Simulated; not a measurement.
# AsP: a listed cell, distorted in several ways

A set of self-consistent runs on AsP under moves of single atoms, random distortions, further strains and shifts, swapped elements, to map its energy surface near the listed cell.

Program: an electronic-structure code. Level of theory: DFT PBE, scalar-relativistic, plane waves, PAW. These are calculated values, not measurements.

### 1 The system as given

Symmetry: R3m, No. 160, trigonal system. Conventional cell: a = 3.685 Å, b = 3.685 Å, c = 9.979 Å, α = 90.00°, β = 90.00°, γ = 120.00°. P (site symmetry 3m) is surrounded by 3 As at 2.45 Å. Around As (site symmetry 3m) lie 3 P at 2.45 Å.

Structure file:

```cif
data_structure
_symmetry_space_group_name_H-M 'P 1'
_symmetry_Int_Tables_number 1
_cell_length_a 3.9486
_cell_length_b 3.9486
_cell_length_c 3.9486
_cell_angle_alpha 55.635
_cell_angle_beta 55.635
_cell_angle_gamma 55.635
_cell_volume 39.12
loop_
_atom_site_label
_atom_site_type_symbol
_atom_site_fract_x
_atom_site_fract_y
_atom_site_fract_z
_atom_site_occupancy
P1 P 0.77252 0.77252 0.77252 1
As1 As 0.22748 0.22748 0.22748 1
```

The structure comes from the Materials Project (structure only).

### 2 Random moves and strain, cell strained

Against the listed cell: strain xx, yy, zz, yz, xz, xy = -2.1, -3.0, -2.4, +0.4, -0.2, +0.2 %; atoms moved by 0.25 Å root mean square, at most 0.25 Å.

Input file input.yaml:

```yaml
crystal:
  lattice:
    - [1.8008671258, 1.0501723984, 3.2465757012]
    - [-1.8085545632, 1.0422859325, 3.2533565878]
    - [-0.0106735985, -2.0497489649, 3.2363063849]
  atoms:
    - { symbol: P, position: [0.7447425735, 0.7116106227, 0.8115205685] }
    - { symbol: As, position: [0.2552574265, 0.2883893773, 0.1884794315] }
basis:
  ecutwfc: 420
kpoints:
  mp_grid: { grid: [12, 12, 12] }
hamiltonian:
  xc: pbe
scf:
  occupations: { method: gaussian, width: 0.1 }
output:
  forces: true
  stress: true
  eigenvalues: true
```

Output (excerpt; [...] marks lines left out):

```text
Warning: RAYON_NUM_THREADS=1 ignored (pool sized by the plan → 1); use --threads N
[...]
Pseudopotentials: kind: paw
Pseudopotential: P, paw, valence charge 5, recommended cutoff 420 eV (normal), P.paw
Pseudopotential: As, paw, valence charge 15, recommended cutoff 420 eV (normal), As.paw
Functional definition: PBE
[...]
Crystal: 2 atoms, lattice volume = 36.265 Å³
Basis set: ecut = 420 eV, 707 PW (Γ), exchange–correlation on 54×54×54 points (8 copies of the dense FFT grid, shifted against one another)
Bands: 14, of which v1, the nominal top of the filled ones, is band 10 counted from 1 (9 counted from 0)
Symmetry: 1 space group operations
Space group: P1 (ITA 1), of the structure as read, at distance tolerance 3.3e-5 Å
k-points: 868 of 1728 (time reversal used)
[...]
SCF iter   1: F=—  HF=-5611.467902 eV  |F-HF|=—  |Δ(HF+E_count)|=         —  Δρ=1.87e-3  dr2=1.00e-3  ethr=1.77e-3  ⟨swp⟩=5.9  Hψ=74037  notcnv=0
[...]
SCF iter   6: F=-5611.467251 eV  HF=-5611.467251 eV  |F-HF|=2.06e-8  |Δ(HF+E_count)|=   1.89e-7  Δρ=1.65e-5  dr2=9.60e-8  ethr=5.00e-10  ⟨swp⟩=5.2  Hψ=64749  notcnv=0
[...]
SCF converged after 6 iterations
Free energy (F): -5611.467251 eV
[...]
E sigma→0 (E₀):  -5611.466126 eV
Entropy (-TS):   -0.002251 eV (-1.125 meV/atom)
Fermi energy:    10.579608 eV
[...]
--- Forces (eV/Å), atoms counted from 1 ---
  atom   1  P     -0.35016006     0.48503848     0.00482066
  atom   2  As     0.35015481    -0.48503383    -0.00481826
[...]
--- Stress (GPa, compression-positive) ---
        3.444125      -2.773309       1.963165
       -2.773310      10.299731      -1.264740
        1.963165      -1.264740      -4.562818
  P = ⅓ Tr σ = 3.0603 GPa (30.603 kbar)
--- Band table (eV; the first three rows and the last of 868) ---
  k-point 0: bands = ["-25.5451", "-25.5445", "-25.5239", "-25.5177", "-25.5099", "-4.7196", "6.5158", "7.2927", "8.8501", "9.6584", "13.1329", "13.6669", "14.9578", "16.2424"]
[...]
```

Run time: 37 s. Hardware: 1 thread of an Arm CPU, shared host; peak memory 0.7 GiB.

Sizes of the forces (eV/Å): P1 0.60, As2 0.60.

### 3 A distortion that keeps the symmetry

The change: strain xx, yy, zz, yz, xz, xy = -4.2, -4.2, +1.8, +0.0, +0.0, +0.0 %; atoms moved by 0.10 Å root mean square, at most 0.10 Å.

Input file input.yaml:

```yaml
crystal:
  lattice:
    - [1.7649652676, 1.0190031723, 3.3856486296]
    - [-1.7649652676, 1.0190031723, 3.3856486296]
    - [0.0, -2.0380063448, 3.3856486296]
  atoms:
    - { symbol: P, position: [0.7825442211, 0.7825442211, 0.7825442211] }
    - { symbol: As, position: [0.2174557789, 0.2174557789, 0.2174557789] }
basis:
  ecutwfc: 420
kpoints:
  mp_grid: { grid: [15, 15, 15] }
hamiltonian:
  xc: pbe
scf:
  occupations: { method: gaussian, width: 0.1 }
output:
  forces: true
  stress: true
  eigenvalues: true
  populations: true
```

Output (excerpt; [...] marks lines left out):

```text
Warning: RAYON_NUM_THREADS=1 ignored (pool sized by the plan → 1); use --threads N
[...]
[... 4 set-up lines as earlier in the session ...]
[...]
Crystal: 2 atoms, lattice volume = 36.535 Å³
Basis set: ecut = 420 eV, 713 PW (Γ), exchange–correlation on 54×54×54 points (8 copies of the dense FFT grid, shifted against one another)
Bands: 14, of which v1, the nominal top of the filled ones, is band 10 counted from 1 (9 counted from 0)
Symmetry: 6 space group operations
Space group: R3m (ITA 160), of the structure as read, at distance tolerance 3.3e-5 Å
k-points: 344 of 3375 (time reversal used)
[...]
SCF converged after 7 iterations
Free energy (F): -5611.341288 eV
[...]
E sigma→0 (E₀):  -5611.340075 eV
Entropy (-TS):   -0.002427 eV (-1.213 meV/atom)
Fermi energy:    11.190339 eV
[...]
--- Forces (eV/Å), atoms counted from 1 ---
  atom   1  P      0.00000000     0.00000000    -2.43191179
  atom   2  As     0.00000000    -0.00000000     2.43190403
[...]
--- Stress (GPa, compression-positive) ---
       16.268492       0.000000       0.000000
        0.000000      16.268492       0.000000
        0.000000       0.000000      11.708888
  P = ⅓ Tr σ = 14.7486 GPa (147.486 kbar)
--- Band table (eV; the first three rows and the last of 344) ---
  k-point 0: bands = ["-25.6263", "-25.6263", "-25.5721", "-25.5721", "-25.5554", "-5.3815", "6.3971", "8.0942", "8.0942", "8.4594", "11.6463", "13.4516", "13.4516", "17.9822"]
[...]
--- Löwdin populations: 2 sites ---
  site symbol       q [e]
     0      P      4.9851
     1     As     14.8871
  spilling = 0.006390 (of n_electrons = 20.000000)
```

Wall time 19 s (1 thread of an Arm CPU, shared host); peak memory 0.46 GiB.

Per atom:

```tsv
atom	Löwdin electrons
P1	4.99
As2	14.89
```

### 4 Substitution of an element, cell strained: As → N, first probe

The change: N takes all sites of As, and lengths are scaled by 0.873 as a first guess of the size; strain xx, yy, zz, yz, xz, xy = -2.8, -2.8, -2.8, +0.0, +0.0, +0.0 %.

Input file input.yaml:

```yaml
crystal:
  lattice:
    - [1.5620925369, 0.9018745467, 2.8198512582]
    - [-1.5620925369, 0.9018745467, 2.8198512582]
    - [0.0, -1.8037490934, 2.8198512582]
  atoms:
    - { symbol: P, position: [0.772523, 0.772523, 0.772523] }
    - { symbol: "N", position: [0.227477, 0.227477, 0.227477] }
basis:
  ecutwfc: 420
kpoints:
  mp_grid: { grid: [9, 9, 9] }
hamiltonian:
  xc: pbe
scf:
  occupations: { method: gaussian, width: 0.1 }
output:
  forces: true
  stress: true
  eigenvalues: true
```

Output (excerpt; [...] marks lines left out):

```text
Warning: RAYON_NUM_THREADS=1 ignored (pool sized by the plan → 1); use --threads N
[...]
[... 2 set-up lines as earlier in the session ...]
Pseudopotential: N, paw, valence charge 5, recommended cutoff 420 eV (normal), N.paw
[... 1 set-up line as earlier in the session ...]
[...]
Crystal: 2 atoms, lattice volume = 23.836 Å³
Basis set: ecut = 420 eV, 465 PW (Γ), exchange–correlation on 48×48×48 points (8 copies of the dense FFT grid, shifted against one another)
Bands: 9, of which v1, the nominal top of the filled ones, is band 5 counted from 1 (4 counted from 0)
[... 1 set-up line as earlier in the session ...]
Space group: R3m (ITA 160), of the structure as read, at distance tolerance 2.9e-5 Å
k-points: 85 of 729 (time reversal used)
[...]
SCF iter   1: F=—  HF=-1137.772597 eV  |F-HF|=—  |Δ(HF+E_count)|=         —  Δρ=3.42e-3  dr2=2.51e-3  ethr=1.77e-3  ⟨swp⟩=6.3  Hψ=6092  notcnv=0
[...]
SCF iter   6: F=-1137.772264 eV  HF=-1137.772264 eV  |F-HF|=2.58e-8  |Δ(HF+E_count)|=   2.78e-8  Δρ=1.35e-5  dr2=3.84e-8  ethr=1.00e-9  ⟨swp⟩=6.1  Hψ=3915  notcnv=0
[...]
SCF converged after 6 iterations
Free energy (F): -1137.772264 eV
[...]
E sigma→0 (E₀):  -1137.771395 eV
Entropy (-TS):   -0.001737 eV (-0.869 meV/atom)
Fermi energy:    9.661343 eV
[...]
--- Forces (eV/Å), atoms counted from 1 ---
  atom   1  P      0.00000000     0.00000000     2.09870089
  atom   2  N     -0.00000000     0.00000000    -2.09877238
[...]
--- Stress (GPa, compression-positive) ---
      -18.758969      -0.000000      -0.000000
       -0.000000     -18.758969      -0.000000
       -0.000000      -0.000000      -8.962230
  P = ⅓ Tr σ = -15.4934 GPa (-154.934 kbar)
--- Band table (eV; the first three rows and the last of 85) ---
  k-point 0: bands = ["-8.8317", "3.9537", "6.3350", "6.4588", "6.4588", "12.4546", "13.7712", "13.7712", "18.8698"]
[...]
```

It took 1.7 s on 1 thread of an Arm CPU, shared host; peak memory 0.28 GiB.

### 5 Substitution of an element, cell strained: As → N

input.yaml, as its differences from that of step 4:

```diff
@@ -11,3 +11,3 @@
 kpoints:
-  mp_grid: { grid: [9, 9, 9] }
+  mp_grid: { grid: [18, 18, 18] }
 hamiltonian:
```

Output (excerpt; [...] marks lines left out):

```text
Warning: RAYON_NUM_THREADS=1 ignored (pool sized by the plan → 1); use --threads N
[...]
[... 4 set-up lines as earlier in the session ...]
[...]
Crystal: 2 atoms, lattice volume = 23.836 Å³
Basis set: ecut = 420 eV, 465 PW (Γ), exchange–correlation on 48×48×48 points (8 copies of the dense FFT grid, shifted against one another)
Bands: 9, of which v1, the nominal top of the filled ones, is band 5 counted from 1 (4 counted from 0)
[... 2 set-up lines as earlier in the session ...]
k-points: 580 of 5832 (time reversal used)
[...]
SCF iter   1: F=—  HF=-1137.772848 eV  |F-HF|=—  |Δ(HF+E_count)|=         —  Δρ=3.40e-3  dr2=2.49e-3  ethr=1.77e-3  ⟨swp⟩=6.3  Hψ=41860  notcnv=0
[...]
SCF iter   6: F=-1137.772530 eV  HF=-1137.772530 eV  |F-HF|=2.29e-8  |Δ(HF+E_count)|=   2.54e-8  Δρ=1.27e-5  dr2=3.43e-8  ethr=1.00e-9  ⟨swp⟩=6.1  Hψ=26676  notcnv=0
[...]
SCF converged after 6 iterations
Free energy (F): -1137.772530 eV
[...]
E sigma→0 (E₀):  -1137.771778 eV
Entropy (-TS):   -0.001504 eV (-0.752 meV/atom)
Fermi energy:    9.567063 eV
[...]
--- Forces (eV/Å), atoms counted from 1 ---
  atom   1  P      0.00000000     0.00000000     2.11447732
  atom   2  N     -0.00000000    -0.00000000    -2.11454507
[...]
--- Stress (GPa, compression-positive) ---
      -18.784977      -0.000000      -0.000000
       -0.000000     -18.784977      -0.000000
       -0.000000      -0.000000      -8.786939
  P = ⅓ Tr σ = -15.4523 GPa (-154.523 kbar)
--- Band table (eV; the first three rows and the last of 580) ---
  k-point 0: bands = ["-8.8319", "3.9534", "6.3345", "6.4589", "6.4589", "12.4554", "13.7707", "13.7707", "18.8696"]
[...]
```

Wall time 10 s (1 thread of an Arm CPU, shared host); peak memory 0.45 GiB.

### 6 A distortion that keeps the symmetry

Against the listed cell: strain xx, yy, zz, yz, xz, xy = -2.0, -2.0, +1.0, +0.0, +0.0, +0.0 %; atoms moved by 0.25 Å root mean square, at most 0.25 Å.

Input file input.yaml:

```yaml
crystal:
  lattice:
    - [1.8051346499, 1.042194976, 3.3583731777]
    - [-1.8051346499, 1.042194976, 3.3583731777]
    - [0.0, -2.0843899521, 3.3583731777]
  atoms:
    - { symbol: P, position: [0.7975760526, 0.7975760526, 0.7975760526] }
    - { symbol: As, position: [0.2024239474, 0.2024239474, 0.2024239474] }
basis:
  ecutwfc: 420
kpoints:
  mp_grid: { grid: [15, 15, 15] }
hamiltonian:
  xc: pbe
scf:
  occupations: { method: gaussian, width: 0.1 }
output:
  forces: true
  stress: true
  eigenvalues: true
```

Output (excerpt; [...] marks lines left out):

```text
Warning: RAYON_NUM_THREADS=1 ignored (pool sized by the plan → 1); use --threads N
[...]
[... 4 set-up lines as earlier in the session ...]
[...]
Crystal: 2 atoms, lattice volume = 37.909 Å³
Basis set: ecut = 420 eV, 725 PW (Γ), exchange–correlation on 54×54×54 points (8 copies of the dense FFT grid, shifted against one another)
Bands: 14, of which v1, the nominal top of the filled ones, is band 10 counted from 1 (9 counted from 0)
[... 1 set-up line as earlier in the session ...]
Space group: R3m (ITA 160), of the structure as read, at distance tolerance 3.4e-5 Å
k-points: 344 of 3375 (time reversal used)
[...]
SCF iter   1: F=—  HF=-5610.512132 eV  |F-HF|=—  |Δ(HF+E_count)|=         —  Δρ=3.40e-3  dr2=3.79e-3  ethr=1.77e-3  ⟨swp⟩=5.3  Hψ=29183  notcnv=0
[...]
SCF iter   7: F=-5610.510810 eV  HF=-5610.510810 eV  |F-HF|=1.31e-9  |Δ(HF+E_count)|=   9.91e-8  Δρ=8.63e-6  dr2=2.92e-8  ethr=5.00e-10  ⟨swp⟩=6.9  Hψ=25911  notcnv=0
[...]
SCF converged after 7 iterations
Free energy (F): -5610.510810 eV
[...]
E sigma→0 (E₀):  -5610.508489 eV
Entropy (-TS):   -0.004642 eV (-2.321 meV/atom)
Fermi energy:    10.173871 eV
[...]
--- Forces (eV/Å), atoms counted from 1 ---
  atom   1  P     -0.00000000     0.00000000    -3.71376794
  atom   2  As     0.00000000    -0.00000000     3.71375209
[...]
--- Stress (GPa, compression-positive) ---
       24.814610       0.000000       0.000000
        0.000000      24.814610       0.000000
        0.000000       0.000000       8.558209
  P = ⅓ Tr σ = 19.3958 GPa (193.958 kbar)
--- Band table (eV; the first three rows and the last of 344) ---
  k-point 0: bands = ["-26.3974", "-26.3974", "-26.3043", "-26.3043", "-26.2841", "-6.1627", "6.1336", "6.4826", "6.4826", "9.4357", "9.7150", "12.1390", "12.1390", "17.7994"]
[...]
```

It took 16 s on 1 thread of an Arm CPU, shared host; peak memory 0.48 GiB.

(Continued in part 2 of 2.)
